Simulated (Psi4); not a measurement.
# AsF3 (arsenic trifluoride): revPBE/cc-pVDZ

Aim: the vertical singlet–triplet gap of AsF3 (arsenic trifluoride) at revPBE/cc-pVDZ, from 2 runs. 

Program for the calculation: Psi4 1.11.

20 further runs of the same task are left out: 19 that didn't finish, 1 set aside as unsound or not needed.

**What was measured.**

NIST CCCBDB quotes, for the gas: dipole moment 2.59 D.

The runs below are set against these values where they give the same quantity.

## (1) Starting point

The species is AsF3 (4 atoms), meant as a singlet with charge 0. SMILES: `F[As](F)F`. Geometry: relaxed at PBE0-D4/def2-TZVP.

Bond lengths: F1–As2 1.715 Å, As2–F3 1.715 Å, As2–F4 1.715 Å. Angles: F1–As2–F3 95.9°, F1–As2–F4 95.9°, F3–As2–F4 95.9°.

## (2) The energy at revPBE/cc-pVDZ

calc.in reads:

```
memory 2200 mb

molecule molecule1 {
  F     -0.445870     0.395590     1.362650
  As    -0.461950    -0.457240    -0.125630
  F      1.203970    -0.865930    -0.112740
  F     -0.296160     0.927580    -1.124280
  symmetry c1
  no_reorient
  no_com
}

set {
  basis cc-pVDZ
  puream true
  e_convergence 1e-09
  d_convergence 1e-08
  scf_type pk
  dft_radial_points 99
  dft_spherical_points 590
}

E, wfn = energy("revpbe", return_wfn=True)
oeprop(wfn, "MULLIKEN_CHARGES", "LOWDIN_CHARGES", "DIPOLE")
```

Launch:

```bash
$ psi4 calc.in calc.out -n 1
```

calc.out (excerpt; [...] marks lines left out):

```text
[...]
  Running in c1 symmetry.
[...]
  Nuclear repulsion =  325.340009706749868
[...]
  Multiplicity = 1
[...]
  Nalpha       = 30
  Nbeta        = 30
[...]
    Number of basis functions: 69
[...]
   @RKS iter   1: -2534.84308568973756   -2.89771e+00   1.42466e-02 ADIIS/DIIS
[...]
   @RKS iter  10: -2535.16840797785244   -9.09495e-13   1.26035e-09 DIIS
[...]
    Orbital Energies [Eh]
    ---------------------
    Doubly Occupied:
       1A   -424.280968     2A    -53.335119     3A    -47.710268
       4A    -47.710268     5A    -47.708548     6A    -24.289266
       7A    -24.289239     8A    -24.289234     9A     -6.860748
      10A     -4.961876    11A     -4.961876    12A     -4.954795
      13A     -1.631076    14A     -1.631075    15A     -1.625156
      16A     -1.625156    17A     -1.621831    18A     -1.119321
      19A     -1.077121    20A     -1.077115    21A     -0.588915
      22A     -0.445672    23A     -0.445669    24A     -0.413125
      25A     -0.372936    26A     -0.372933    27A     -0.347424
      28A     -0.347420    29A     -0.339057    30A     -0.291619
[...]
  @RKS Final Energy: -2535.16840797785244
   => Energetics <=
    Nuclear Repulsion Energy =            325.3400097067498677
    One-Electron Energy =               -4178.9498960438868380
    Two-Electron Energy =                1432.6865567227221163
    DFT Exchange-Correlation Energy =    -114.2450783634375000
    Empirical Dispersion Energy =           0.0000000000000000
    VV10 Nonlocal Energy =                  0.0000000000000000
    Total Energy =                      -2535.1684079778524392
[...]
 Multipole Moments:
 ------------------------------------------------------------------------------------
     Multipole            Electronic (a.u.)      Nuclear  (a.u.)        Total (a.u.)
 ------------------------------------------------------------------------------------
 L = 1.  Multiply by 2.5417464519 to convert [e a0] to [Debye]
 Dipole X            :         20.3537637          -20.9511857           -0.5974220
 Dipole Y            :         20.1460395          -20.7374010           -0.5913615
 Dipole Z            :          5.5352493           -5.6977510           -0.1625018
 Magnitude           :                                                    0.8561707
[...]
  Mulliken Charges: (a.u.)
   Center  Symbol    Alpha    Beta     Spin     Total
       1     F     4.65409  4.65409  0.00000 -0.30819
       2    AS    16.03773 16.03773  0.00000  0.92454
       3     F     4.65409  4.65409  0.00000 -0.30818
       4     F     4.65409  4.65409  0.00000 -0.30818
   Total alpha = 30.00000, Total beta = 30.00000, Total charge = -0.00000
  Lowdin Charges: (a.u.)
   Center  Symbol    Alpha    Beta     Spin     Total
       1     F     4.59482  4.59482  0.00000 -0.18965
       2    AS    16.21554 16.21554  0.00000  0.56893
[...]
```

It took 45 s on 1 thread of Intel Xeon at 2.50GHz (Skylake/Cascade Lake), shared host; peak memory 0.81 GiB.

## (3) The triplet at the same level

calc.inp reads:

```
memory 2200 mb

molecule m {
  0 3
  F     -0.445870     0.395590     1.362650
  As    -0.461950    -0.457240    -0.125630
  F      1.203970    -0.865930    -0.112740
  F     -0.296160     0.927580    -1.124280
  symmetry c1
}

set globals {
  basis                cc-pVDZ
  reference            uks
  puream               true
  e_convergence        1e-09
  d_convergence        1e-08
  scf_type             pk
  dft_radial_points    99
  dft_spherical_points 590
  maxiter              100
}

e, wfn = energy('revpbe', return_wfn=True)
```

Launch:

```bash
$ psi4 -i calc.inp -o calc.out -n 1
```

calc.out (excerpt; [...] marks lines left out):

```text
[...]
  Running in c1 symmetry.
[...]
  Nuclear repulsion =  325.340009706749868
[...]
  Multiplicity = 3
[...]
  Nalpha       = 31
  Nbeta        = 29
[...]
    Number of basis functions: 69
[...]
   @UKS iter   1: -2534.57032074409744   -2.62495e+00   1.44495e-02 ADIIS/DIIS
[...]
   @UKS iter  22: -2534.94902644072909   -6.82121e-12   2.87127e-09 DIIS
[...]
   @S^2 Observed:                2.002734491E+00
[...]
    Orbital Energies [Eh]
    ---------------------
    Alpha Occupied:
       1A   -424.288986     2A    -53.342162     3A    -47.718039
       4A    -47.717752     5A    -47.715257     6A    -24.313734
       7A    -24.309684     8A    -24.309664     9A     -6.870315
      10A     -4.973438    11A     -4.972367    12A     -4.962865
      13A     -1.644041    14A     -1.640844    15A     -1.637478
      16A     -1.633668    17A     -1.631917    18A     -1.138466
      19A     -1.098218    20A     -1.097474    21A     -0.612275
      22A     -0.469024    23A     -0.468399    24A     -0.435744
      25A     -0.391708    26A     -0.390739    27A     -0.365363
      28A     -0.364256    29A     -0.354400    30A     -0.333735
      31A     -0.079293
[...]
  @UKS Final Energy: -2534.94902644072909
   => Energetics <=
    Nuclear Repulsion Energy =            325.3400097067498677
    One-Electron Energy =               -4178.0910820619192236
    Two-Electron Energy =                1432.0207970666160691
    DFT Exchange-Correlation Energy =    -114.2187511521754857
    Empirical Dispersion Energy =           0.0000000000000000
    VV10 Nonlocal Energy =                  0.0000000000000000
    Total Energy =                      -2534.9490264407290852
[...]
 Multipole Moments:
 ------------------------------------------------------------------------------------
     Multipole            Electronic (a.u.)      Nuclear  (a.u.)        Total (a.u.)
 ------------------------------------------------------------------------------------
 L = 1.  Multiply by 2.5417464519 to convert [e a0] to [Debye]
 Dipole X            :         -1.6686780            1.2532689           -0.4154091
 Dipole Y            :         -1.7284877            1.2404974           -0.4879903
 Dipole Z            :         -0.5900202            0.3408356           -0.2491845
 Magnitude           :                                                    0.6875989
[...]
```

It took 59 s on 1 thread of Intel Xeon at 2.50GHz (Skylake/Cascade Lake), shared host; peak memory 0.82 GiB.

## (4) What came out

Level: revPBE/cc-pVDZ.

```
                                        quantity           value
                           singlet: total energy  -2535.16841 Eh
                          singlet: dipole moment          2.18 D
                            singlet: HOMO energy        -7.94 eV
                            singlet: LUMO energy        -1.30 eV
                          singlet: HOMO–LUMO gap         6.63 eV
                           triplet: total energy  -2534.94903 Eh
                          triplet: dipole moment          1.75 D
     triplet: HOMO energy (highest over α and β)        -2.16 eV
                                   triplet: ⟨S²⟩           2.003
vertical energy of the triplet above the singlet        5.970 eV
```

In words: At this shape the triplet lies 5.97 eV (138 kcal/mol) above the singlet. At revPBE/cc-pVDZ: Experiment gives 2.59 D for the dipole moment (NIST CCCBDB), so the computed value is 0.41 D (16 %) too low.
